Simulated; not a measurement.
**GdN: a trial structure relaxed**

The task: take a trial cell of GdN to zero force and stress.

Method: DFT PBE, scalar-relativistic, plane waves, PAW.

## 1. Starting point

It takes space group P4/mmm (No. 123, tetragonal). Conventional cell: a = 3.187 Å, b = 3.187 Å, c = 3.944 Å, α = 90.00°, β = 90.00°, γ = 90.00°. Around Gd (site symmetry 4/mmm) lie 8 N at 2.99 Å and 4 Gd at 3.19 Å. Around N (site symmetry 4/mmm) lie 8 Gd at 2.99 Å.

Structure file:

```cif
data_structure
_symmetry_space_group_name_H-M 'P 1'
_symmetry_Int_Tables_number 1
_cell_length_a 3.1870
_cell_length_b 3.1870
_cell_length_c 3.9440
_cell_angle_alpha 90.000
_cell_angle_beta 90.000
_cell_angle_gamma 90.000
_cell_volume 40.06
loop_
_atom_site_label
_atom_site_type_symbol
_atom_site_fract_x
_atom_site_fract_y
_atom_site_fract_z
_atom_site_occupancy
Gd1 Gd 0.00000 0.00000 0.00000 1
N1 N 0.50000 0.50000 0.50000 1
```

The cell is invented: species swapped into a database cell of ZrAu (P4/mmm, No. 123), with Gd on the Zr sites and N on the Au sites. Its size is a rough estimate.

## 2. The guess as it stands, on a coarse mesh

Input file input.yaml:

```yaml
crystal:
  lattice:
    - [3.18700159, 0.0, 0.0]
    - [0.0, 3.18700159, 0.0]
    - [0.0, 0.0, 3.94396032]
  atoms:
    - { symbol: Gd, position: [0.0, 0.0, 0.0], spin: 7.0 }
    - { symbol: "N", position: [0.5, 0.5, 0.5] }
basis:
  ecutwfc: 420
kpoints:
  mp_grid: { grid: [6, 6, 4] }
hamiltonian:
  xc: pbe
scf:
  occupations: { method: gaussian, width: 0.1 }
  lower_state_search: "off"
output:
  forces: true
  stress: true
  eigenvalues: true
  populations: true
magnetization:
  spin_polarized: true
```

Command:

```
$ dft run input.yaml --threads 1 --pin off --max-ram 2560MiB --backend cpu --events-out ev --progress --plain --runs-dir out
```

The log of the run (excerpt; [...] marks lines left out):

```text
Warning: RAYON_NUM_THREADS=1 ignored (pool sized by the plan → 1); use --threads N
Gd: projections on atomic orbitals take those of the free atom [Kr 4d10] 4f7 5s2 5p6 5d1 6s2, of charge +0.00 (hamiltonian.pseudopotentials.projection_atoms); the dataset's partial waves leave at most 2.5e-4 of an orbital's norm unspanned inside its sphere
[...]
Pseudopotentials: kind: paw
Pseudopotential: Gd, paw, valence charge 18, recommended cutoff 420 eV (normal), Gd.paw
Pseudopotential: N, paw, valence charge 5, recommended cutoff 420 eV (normal), N.paw
Functional definition: PBE
[...]
Crystal: 2 atoms, lattice volume = 40.059 Å³
[...]
--- Forces (eV/Å), atoms counted from 1 ---
  atom   1  Gd    -0.00000000    -0.00000000     0.00000000
  atom   2  N      0.00000000     0.00000000     0.00000000
[...]
--- Stress (GPa, compression-positive) ---
       -7.268612       0.000000       0.000000
        0.000000      -7.268612       0.000000
        0.000000       0.000000     -46.822440
  P = ⅓ Tr σ = -20.4532 GPa (-204.532 kbar)
--- Band table (eV; the first three rows and the last of 60) ---
  k-point 0 ↑: bands = ["-34.4343", "-11.6174", "-11.3751", "-11.3751", "-1.3386", "6.1938", "6.2058", "6.2058", "6.2118", "6.3295", "6.3295", "6.3826", "9.4504", "9.8418", "10.0996", "11.6824", "11.6824", "12.8593", "15.8702"]
[...]
--- Löwdin populations: 2 sites ---
  site symbol       q [e]    m [muB]
     0     Gd     17.2567     7.4253
     1      N      5.6838    -0.4463
  spilling = 0.002588 (of n_electrons = 23.000000)
```

It took 13 s on 1 thread of AMD EPYC (Zen 3), shared host; peak memory 0.34 GiB.

Per atom:

```csv
atom,moment in the atom's sphere (μB),Löwdin electrons
Gd1,7.13,17.26
N2,-0.41,5.68
```

From the probe: pressure -20.5 GPa, largest force 0.00 eV/Å, gap on this mesh none (metal). A guess like this is first relaxed loosely on the coarse mesh.

## 3. Rough relaxation on the coarse mesh

input.yaml, as its differences from that of step 2:

```diff
@@ -24 +24,6 @@
   spin_polarized: true
+relax:
+  adjacent_minimum: "off"
+  f_tol: 0.04
+  max_steps: 70
+  cell: { stress_tol: 0.4 }
```

Command:

```
$ dft run input.yaml --threads 1 --pin off --max-ram 2560MiB --backend cpu --events-out ev --progress --plain --runs-dir out
```

The log of the run:

```text
Warning: RAYON_NUM_THREADS=1 ignored (pool sized by the plan → 1); use --threads N
Gd: projections on atomic orbitals take those of the free atom [Kr 4d10] 4f7 5s2 5p6 5d1 6s2, of charge +0.00 (hamiltonian.pseudopotentials.projection_atoms); the dataset's partial waves leave at most 2.5e-4 of an orbital's norm unspanned inside its sphere
Engine: dft, x86_64-unknown-linux-gnu
[... 4 set-up lines as earlier in the session ...]
  parameter kappa = 0.804
  parameter beta = 0.06672455060314922
  exchange = pbe_x(kappa = kappa, mu = beta*pi^2/3)
  correlation = pbe_c(beta = beta)
Crystal: 2 atoms, lattice volume = 40.059 Å³
Basis set: ecut = 420 eV, 781 PW (Γ), exchange–correlation on 48×48×54 points (8 copies of the dense FFT grid, shifted against one another)
Bands: 19, of which v1, the nominal top of the filled ones, is band 12 counted from 1 (11 counted from 0)
Symmetry: 16 space group operations
Space group: P4/mmm (ITA 123), of the structure as read, at distance tolerance 3.4e-5 Å
Magnetic group: BNS 123.339 (UNI 999), of the structure as read, at distance tolerance 3.4e-5 Å
k-points: 30 of 144
Non-local potential: Gd, projectors of the file, l = 0: 3, l = 1: 2, l = 2: 2, l = 3: 3
Non-local potential: N, projectors of the file, l = 0: 2, l = 1: 2, l = 2: 1
PAW form: soft (Blöchl's): semilocal exchange-correlation on the pseudo side does not see the compensation charge
PAW one-centre angular grid: Gd, 590 points (default); XC on 64 Gauss nodes
PAW one-centre angular grid: N, 110 points (default); XC on 64 Gauss nodes
Initial density: superposition of atomic densities (chi_scale 0.1, normalization cell, long waves kept (reshape's long-wave potential 0.00 eV rms))
Starting moments: Σ|m| = 7 μB on 1 of 2 sites
Initial wavefunctions: pseudopotential atomic-orbital guess
Functional: x = pbe(κ = 0.804, μ = 0.2195149727645171), c = pbe(β = 0.06672455060314922)
SCF iter   1: F=—  HF=-9714.421638 eV  |F-HF|=—  |Δ(HF+E_count)|=         —  Δρ=2.33e-1 (↑2.33e-1 ↓1.33e-1)  dr2=4.61e1  dr2_m=5.33e0  M=5.517 μB ∫|m|=5.517 μB  β_m=0.09  ethr=3.10e-3  ⟨swp⟩=5.0  Hψ=4663  notcnv=0
Mixer restart at iter 1: flushing history
preconditioner: auto → none  [metal: Δε(μ)=0.010 eV  Ē_g=10.579 eV  σ=0.100 eV  W_gap=0.06  n_scr=6 (ndim 8)  ℏωp=26.9 eV  f_vac=0.000  D(μ)=15.94/eV (n_scr^D=406)  sad-step TF]
SCF iter   2: F=—  HF=-9713.480676 eV  |F-HF|=—  |Δ(HF+E_count)|=   9.41e-1  Δρ=2.57e-1 (↑1.89e-1 ↓2.57e-1)  dr2=1.24e0  dr2_m=1.82e1  M=7.521 μB ∫|m|=7.662 μB  β_m=0.24  ethr=3.10e-3  ⟨swp⟩=3.3  Hψ=2763  notcnv=0  defer=41
Mixer restart at iter 2: flushing history
SCF iter   3: F=—  HF=-9713.060123 eV  |F-HF|=—  |Δ(HF+E_count)|=   4.21e-1  Δρ=1.91e-1 (↑1.47e-1 ↓1.91e-1)  dr2=5.97e-1  dr2_m=1.04e1  M=7.361 μB ∫|m|=7.561 μB  β_m=0.53  ethr=3.10e-3  ⟨swp⟩=2.0  Hψ=2639  notcnv=0  defer=75
Mixer restart at iter 3: flushing history
SCF iter   4: F=—  HF=-9712.241449 eV  |F-HF|=—  |Δ(HF+E_count)|=   8.19e-1  Δρ=7.36e-2 (↑7.35e-2 ↓7.36e-2)  dr2=4.20e-1  dr2_m=1.91e0  M=7.005 μB ∫|m|=7.221 μB  β_m=1.00  ethr=2.59e-3  ⟨swp⟩=2.2  Hψ=2145  notcnv=0  defer=79
SCF iter   5: F=—  HF=-9712.843236 eV  |F-HF|=—  |Δ(HF+E_count)|=   6.02e-1  Δρ=5.86e-2 (↑2.47e-2 ↓5.86e-2)  dr2=3.17e0  dr2_m=2.76e-1  M=6.998 μB ∫|m|=7.357 μB  β_m=1.00  ethr=1.83e-3  ⟨swp⟩=2.7  Hψ=2233  notcnv=0  defer=81
SCF iter   6: F=—  HF=-9713.687600 eV  |F-HF|=—  |Δ(HF+E_count)|=   8.44e-1  Δρ=1.79e-2 (↑1.79e-2 ↓1.75e-2)  dr2=4.91e-1  dr2_m=9.68e-3  M=6.988 μB ∫|m|=7.477 μB  β_m=1.00  ethr=1.83e-3  ⟨swp⟩=2.5  Hψ=2047  notcnv=0  defer=83
SCF iter   7: F=—  HF=-9714.738489 eV  |F-HF|=—  |Δ(HF+E_count)|=    1.05e0  Δρ=8.98e-3 (↑8.98e-3 ↓4.20e-3)  dr2=3.45e-2  dr2_m=1.16e-2  M=6.987 μB ∫|m|=7.522 μB  β_m=0.30  ethr=1.83e-3  ⟨swp⟩=2.3  Hψ=2255  notcnv=0  defer=85
Mixer restart at iter 7: flushing history
spin-set hold released at iteration 7 (site moments contracting): the magnetisation degrees of freedom join the quasi-Newton model from the next iteration; the mixer history was flushed
SCF iter   8: F=—  HF=-9715.224133 eV  |F-HF|=—  |Δ(HF+E_count)|=   4.86e-1  Δρ=1.24e-2 (↑6.26e-3 ↓1.24e-2)  dr2=1.76e-1  dr2_m=5.94e-3  M=6.988 μB ∫|m|=7.628 μB  β_m=0.65  ethr=1.50e-4  ⟨swp⟩=2.0  Hψ=2110  notcnv=0  defer=85
SCF iter   9: F=—  HF=-9720.393883 eV  |F-HF|=—  |Δ(HF+E_count)|=    5.17e0  Δρ=4.90e-1 (↑1.04e-1 ↓4.90e-1)  dr2=1.42e2  dr2_m=2.02e1  M=3.471 μB ∫|m|=3.853 μB  β_m=0.36  ethr=1.50e-4  ⟨swp⟩=4.0  Hψ=3256  notcnv=0  defer=87  recentre
SCF iter  10: F=—  HF=-9715.746368 eV  |F-HF|=—  |Δ(HF+E_count)|=    4.65e0  Δρ=1.92e-2 (↑1.14e-2 ↓1.92e-2)  dr2=2.33e-1  dr2_m=2.38e-2  M=7.042 μB ∫|m|=7.784 μB  β_m=0.28  ethr=1.50e-4  ⟨swp⟩=3.6  Hψ=3553  notcnv=0  defer=74
SCF iter  11: F=—  HF=-9715.715310 eV  |F-HF|=—  |Δ(HF+E_count)|=   3.11e-2  Δρ=1.72e-2 (↑3.69e-3 ↓1.72e-2)  dr2=1.39e-1  dr2_m=2.45e-2  M=7.005 μB ∫|m|=7.783 μB  β_m=0.53  ethr=1.50e-4  ⟨swp⟩=2.7  Hψ=2556  notcnv=0  defer=79
SCF iter  12: F=—  HF=-9715.704525 eV  |F-HF|=—  |Δ(HF+E_count)|=   1.08e-2  Δρ=1.38e-2 (↑1.38e-3 ↓1.38e-2)  dr2=8.35e-2  dr2_m=1.80e-2  M=6.991 μB ∫|m|=7.809 μB  β_m=0.76  ethr=1.50e-4  ⟨swp⟩=2.5  Hψ=1987  notcnv=0  defer=81
SCF iter  13: F=—  HF=-9715.697572 eV  |F-HF|=—  |Δ(HF+E_count)|=   6.95e-3  Δρ=8.42e-3 (↑1.02e-3 ↓8.42e-3)  dr2=3.06e-2  dr2_m=6.75e-3  M=6.987 μB ∫|m|=7.853 μB  β_m=0.88  ethr=1.50e-4  ⟨swp⟩=2.1  Hψ=1525  notcnv=0  defer=81
SCF iter  14: F=—  HF=-9715.695000 eV  |F-HF|=—  |Δ(HF+E_count)|=   2.57e-3  Δρ=6.09e-3 (↑8.60e-4 ↓6.09e-3)  dr2=1.59e-2  dr2_m=3.54e-3  M=6.986 μB ∫|m|=7.860 μB  β_m=0.78  ethr=1.33e-4  ⟨swp⟩=1.5  Hψ=1432  notcnv=0  defer=81
SCF iter  15: F=—  HF=-9715.694042 eV  |F-HF|=—  |Δ(HF+E_count)|=   9.58e-4  Δρ=4.89e-3 (↑8.22e-4 ↓4.89e-3)  dr2=1.06e-2  dr2_m=2.26e-3  M=6.986 μB ∫|m|=7.860 μB  β_m=0.74  ethr=6.91e-5  ⟨swp⟩=1.0  Hψ=1131  notcnv=0  defer=81
SCF iter  16: F=—  HF=-9715.692963 eV  |F-HF|=—  |Δ(HF+E_count)|=   1.08e-3  Δρ=2.98e-3 (↑4.95e-4 ↓2.98e-3)  dr2=3.96e-3  dr2_m=8.38e-4  M=6.986 μB ∫|m|=7.847 μB  β_m=0.85  ethr=4.61e-5  ⟨swp⟩=1.1  Hψ=1067  notcnv=0  defer=81
SCF iter  17: F=—  HF=-9715.692364 eV  |F-HF|=—  |Δ(HF+E_count)|=   5.99e-4  Δρ=1.83e-4 (↑4.11e-5 ↓1.83e-4)  dr2=1.84e-5  dr2_m=3.67e-6  M=6.986 μB ∫|m|=7.825 μB  β_m=0.91  ethr=1.72e-5  ⟨swp⟩=2.4  Hψ=1659  notcnv=0  defer=81
SCF iter  18: F=—  HF=-9715.692372 eV  |F-HF|=—  |Δ(HF+E_count)|=   8.80e-6  Δρ=3.18e-5 (↑3.18e-5 ↓1.25e-5)  dr2=4.82e-7  dr2_m=1.00e-7  M=6.986 μB ∫|m|=7.824 μB  β_m=0.85  ethr=8.00e-8  ⟨swp⟩=1.8  Hψ=1569  notcnv=0  defer=81
SCF iter  19: F=—  HF=-9715.692373 eV  |F-HF|=—  |Δ(HF+E_count)|=   2.44e-7  Δρ=5.83e-5 (↑1.20e-5 ↓5.83e-5)  dr2=2.43e-6  dr2_m=2.29e-7  M=6.986 μB ∫|m|=7.825 μB  β_m=0.85  ethr=2.09e-9  ⟨swp⟩=2.0  Hψ=1752  notcnv=0  defer=81
SCF iter  20: F=—  HF=-9715.692372 eV  |F-HF|=—  |Δ(HF+E_count)|=   1.44e-7  Δρ=3.15e-5 (↑1.84e-5 ↓3.15e-5)  dr2=1.53e-6  dr2_m=3.70e-8  M=6.986 μB ∫|m|=7.825 μB  β_m=0.56  ethr=2.09e-9  ⟨swp⟩=2.0  Hψ=1744  notcnv=0  defer=81
SCF iter  21: F=-9715.692372 eV  HF=-9715.692372 eV  |F-HF|=8.91e-8  |Δ(HF+E_count)|=   1.45e-7  Δρ=9.14e-6 (↑4.20e-6 ↓9.14e-6)  dr2=8.91e-8  dr2_m=6.33e-9  M=6.986 μB ∫|m|=7.825 μB  ethr=4.35e-10  ⟨swp⟩=5.9  Hψ=4407  notcnv=0
SCF 1 converged in 21 iterations: F = -9715.692372 eV  dr2 = 8.91e-8
relax step   1: F+E_penalty+E_count = -9715.69237225 eV  Δ(F+E_penalty+E_count) = +0.000e0 eV  max|allowed force component| = 4.437e-31 eV/Å  Δτ_max = 0.0000 Å  P = -20.453 GPa  Ω = 40.059 Å³  (21 SCF iters, dr2 threshold 1.00e-7 eV, accepted)
[... from here on, the SCF cycles and remarks between the steps are left out ...]
relax step   2: F+E_penalty+E_count = -9716.28046377 eV  Δ(F+E_penalty+E_count) = -5.881e-1 eV  max|allowed force component| = 8.776e-30 eV/Å  Δτ_max = 0.0000 Å  P = -20.243 GPa  Ω = 37.560 Å³  energy of the carried Pulay correction = +3.882e-3 eV  (13 SCF iters, dr2 threshold 2.00e-7 eV, accepted)
relax step   3: F+E_penalty+E_count = -9716.84287902 eV  Δ(F+E_penalty+E_count) = -5.624e-1 eV  max|allowed force component| = 1.676e-30 eV/Å  Δτ_max = 0.0000 Å  P = -18.755 GPa  Ω = 35.011 Å³  energy of the carried Pulay correction = +8.128e-3 eV  (13 SCF iters, dr2 threshold 2.00e-7 eV, accepted)
relax step   4: F+E_penalty+E_count = -9717.31672786 eV  Δ(F+E_penalty+E_count) = -4.738e-1 eV  max|allowed force component| = 7.297e-30 eV/Å  Δτ_max = 0.0000 Å  P = -15.475 GPa  Ω = 32.636 Å³  energy of the carried Pulay correction = +1.236e-2 eV  (12 SCF iters, dr2 threshold 2.00e-7 eV, accepted)
relax step   5: F+E_penalty+E_count = -9717.63593541 eV  Δ(F+E_penalty+E_count) = -3.192e-1 eV  max|allowed force component| = 1.726e-30 eV/Å  Δτ_max = 0.0000 Å  P = -8.860 GPa  Ω = 30.059 Å³  energy of the carried Pulay correction = +1.729e-2 eV  (9 SCF iters, dr2 threshold 2.00e-7 eV, accepted)
relax step   6: F+E_penalty+E_count = -9717.68433599 eV  Δ(F+E_penalty+E_count) = -4.840e-2 eV  max|allowed force component| = 0.000e0 eV/Å  Δτ_max = 0.0000 Å  P = +8.617 GPa  Ω = 26.449 Å³  energy of the carried Pulay correction = +2.496e-2 eV  (9 SCF iters, dr2 threshold 2.00e-7 eV, accepted)
relax step   7: F+E_penalty+E_count = -9717.71976335 eV  Δ(F+E_penalty+E_count) = -3.543e-2 eV  max|allowed force component| = 1.676e-30 eV/Å  Δτ_max = 0.0000 Å  P = -0.052 GPa  Ω = 27.945 Å³  energy of the carried Pulay correction = +2.167e-2 eV  (9 SCF iters, dr2 threshold 2.00e-7 eV, accepted)
relax step   8: F+E_penalty+E_count = -9717.72138738 eV  Δ(F+E_penalty+E_count) = -1.624e-3 eV  max|allowed force component| = 1.676e-30 eV/Å  Δτ_max = 0.0000 Å  P = -0.006 GPa  Ω = 27.936 Å³  energy of the carried Pulay correction = +2.168e-2 eV  (7 SCF iters, dr2 threshold 2.00e-7 eV, accepted)
relax step   9: F+E_penalty+E_count = -9717.72177152 eV  Δ(F+E_penalty+E_count) = -3.841e-4 eV  max|allowed force component| = 3.205e-30 eV/Å  Δτ_max = 0.0000 Å  P = -0.008 GPa  Ω = 27.935 Å³  energy of the carried Pulay correction = +2.167e-2 eV  (6 SCF iters, dr2 threshold 2.00e-7 eV, accepted)
relax step  10: F+E_penalty+E_count = -9717.71599546 eV  Δ(F+E_penalty+E_count) = +5.776e-3 eV  max|allowed force component| = 4.339e-30 eV/Å  Δτ_max = 0.0000 Å  P = -0.351 GPa  Ω = 27.935 Å³  stress off target by 4.15e-1 GPa  SCF on the basis re-selected at this cell (its energy is not comparable with the rows above)  (6 SCF iters)
relax step  11: F+E_penalty+E_count = -9717.71622592 eV  Δ(F+E_penalty+E_count) = -2.305e-4 eV  max|allowed force component| = 9.368e-31 eV/Å  Δτ_max = 0.0000 Å  P = +0.006 GPa  Ω = 27.866 Å³  energy of the carried Pulay correction = +1.485e-4 eV  (6 SCF iters, dr2 threshold 2.00e-7 eV, accepted)
relax step  12: F+E_penalty+E_count = -9717.71605860 eV  Δ(F+E_penalty+E_count) = +1.673e-4 eV  max|allowed force component| = 2.465e-32 eV/Å  Δτ_max = 0.0000 Å  P = -0.001 GPa  Ω = 27.866 Å³  stress off target by 3.36e-3 GPa  SCF on the basis re-selected at this cell (its energy is not comparable with the rows above)  (4 SCF iters)
basis re-selected at this cell: Δ(F+E_penalty+E_count) = +1.673e-4 eV, ΔP = -0.007 GPa vs the last step (what re-selecting the basis moved, of the pressure what is left beyond the Pulay correction that the steps carried, after the strain that the cell walked since its last selection, with what the two solves' SCF thresholds leave and, on support functions, any second-order correction that the steps lacked; it is no measure of the basis error at this ecutwfc). This SCF's stress stands 3.36e-3 GPa from its target on what of the cell is left free (relax.cell.stress_tol is 4.00e-1 GPa) and its largest allowed force component is 2.47e-32 eV/Å (relax.f_tol is 4.00e-2 eV/Å): within both
SCF converged after 4 iterations
Magnetization: 6.9871 μB (14.9935 up, 8.0065 down)
Absolute magnetization: 7.1161 μB (∫|ρ↑−ρ↓|, with the PAW one-centre terms)
Spin contamination: 0.0696 ħ² per cell (⟨S²⟩ above its minimum at these occupations)
Per-site moments (μB) at R_I (Å): [(6.87012799510199, 1.0830418874335501), (-0.06152198243213949, 1.0830418874335501)]
Free energy (F): -9717.716059 eV
Harris-Foulkes:  -9717.716059 eV  (|F-HF|=2.55e-10)
Internal energy: -9717.712653 eV  (E = F + TS)
E sigma→0 (E₀):  -9717.714356 eV
Entropy (-TS):   -0.003405 eV (-1.703 meV/atom)
Fermi energy:    16.786346 eV
--- Per-component energies (eV) ---
  E_band       = 112.591946
  E_kinetic    = 534.149688
  E_local      = -1740.407413  (includes V_loc(G=0)·N_el)
  E_nonlocal   = 335.911169
  E_hartree    = 719.109455
  E_xc         = -295.162047
  E_vxc        = -331.794031  (∫ρ·V_xc dr)
  E_paw        = -6576.922243  (= ΣΔE_a)
  E_vpaw       = -123.486879  (= ΣTr[D̂ρ^β])
  E_aug_tail   = 0.000090  (compensation charges beyond the density's cutoff)
  E_ewald      = -2694.391353
  E_smearing   = -0.003405  (= −TS)
  E_closure    = 0.000000  (closes the sum)
  Σ components = -9717.716059   (vs F -9717.716059, Δ=0.00e0)
--- Forces (eV/Å), atoms counted from 1 ---
  atom   1  Gd     0.00000000    -0.00000000     0.00000000
  atom   2  N      0.00000000     0.00000000     0.00000000
  max |Σ_I F_I| component: 4.93e-32 eV/Å
--- Stress (GPa, compression-positive) ---
       -0.000392       0.000000       0.000000
        0.000000      -0.000392       0.000000
        0.000000       0.000000      -0.003355
  P = ⅓ Tr σ = -0.0014 GPa (-0.014 kbar)
--- Band table (eV; the first three rows and the last of 60) ---
  k-point 0 ↑: bands = ["-27.7896", "-4.4641", "-4.4641", "-4.4524", "3.2585", "12.9942", "12.9942", "12.9999", "13.0174", "13.0174", "13.0187", "13.2439", "15.8030", "15.8109", "17.1363", "17.1363", "17.1511", "21.2572", "24.1586"]
  k-point 1 ↑: bands = ["-27.7050", "-5.4716", "-4.3696", "-4.3696", "4.1424", "12.7973", "12.9474", "13.0329", "13.0329", "13.0976", "13.0976", "13.2194", "13.9206", "16.3186", "16.3299", "16.3299", "19.5607", "23.6544", "24.1678"]
  k-point 2 ↑: bands = ["-27.6185", "-6.3263", "-4.2727", "-4.2727", "5.0493", "11.9128", "12.8886", "12.9477", "13.0605", "13.0605", "13.1953", "13.2411", "13.2411", "15.5098", "15.5098", "16.9011", "22.9872", "24.3263", "24.3263"]
  k-point 29 ↓: bands = ["-24.1995", "-3.4412", "-3.4412", "-3.4411", "5.1459", "12.2147", "12.2215", "12.2215", "18.1616", "18.1616", "18.1627", "18.4330", "18.4618", "18.4645", "18.4645", "25.3214", "25.3214", "25.3272", "28.8225"]
--- Relaxed structure (10 steps of the walk, 10 accepted, 2 SCFs on fresh bases) ---
  F+E_penalty+E_count = -9717.71605860 eV   max|allowed force component| = 2.465e-32 eV/Å   (the final SCF, on the basis selected at the relaxed cell)
  cell:  # Å, volume = 27.8658 Å³
    - [3.032987240837493, -9.642038663986289e-34, 0.0]
    - [-9.642038663986289e-34, 3.032987240837493, 0.0]
    - [0.0, 0.0, 3.029217050079052]
  atoms:
    - { symbol: Gd, position: [-9.449686301558137e-36, 3.6146341044211455e-37, 0.0] }
    - { symbol: N, position: [0.5, 0.5, 0.49999999999999994] }
--- Löwdin populations: 2 sites ---
  site symbol       q [e]    m [muB]
     0     Gd     17.3174     7.0485
     1      N      5.6372    -0.0601
  spilling = 0.001970 (of n_electrons = 23.000000)
```

It took 98 s on 1 thread of AMD EPYC (Zen 3), shared host; peak memory 0.36 GiB.

Relaxation path:

```csv
step,energy from step 1 (eV/cell),largest force component (eV/Å),pressure (GPa),volume (Å³)
1,0.0000,0.0000,-20.45,40.06
2,-0.5881,0.0000,-20.24,37.56
3,-1.1505,0.0000,-18.76,35.01
4,-1.6244,0.0000,-15.47,32.64
5,-1.9436,0.0000,-8.86,30.06
6,-1.9920,0.0000,8.62,26.45
7,-2.0274,0.0000,-0.05,27.94
8,-2.0290,0.0000,-0.01,27.94
9,-2.0294,0.0000,-0.01,27.94
10,-2.0236,0.0000,-0.35,27.94
11,-2.0239,0.0000,0.01,27.87
12,-2.0237,0.0000,0.00,27.87
```

Step 1 is the start. Steps 10, 12 each repeat the geometry before them on a plane-wave basis chosen anew, so the energy can jump there without any move.

|  | before | after | change |
| --- | --- | --- | --- |
| a (Å) | 3.187 | 3.033 | -4.8 % |
| b (Å) | 3.187 | 3.033 | -4.8 % |
| c (Å) | 3.944 | 3.029 | -23.2 % |
| volume (Å³/atom) | 20.03 | 13.93 | -30.4 % |
| shortest distance (Å) | 2.995 | 2.626 | -12.3 % |
| space group (0.01 Å) | P4/mmm | Pm-3m | changed |

Forces and stress were held to the start's 16 operations: a distortion of lower symmetry was not tested.

Per atom:

```csv
atom,moment in the atom's sphere (μB),Löwdin electrons
Gd1,6.87,17.32
N2,-0.06,5.64
```

[end of part 1 of 4]
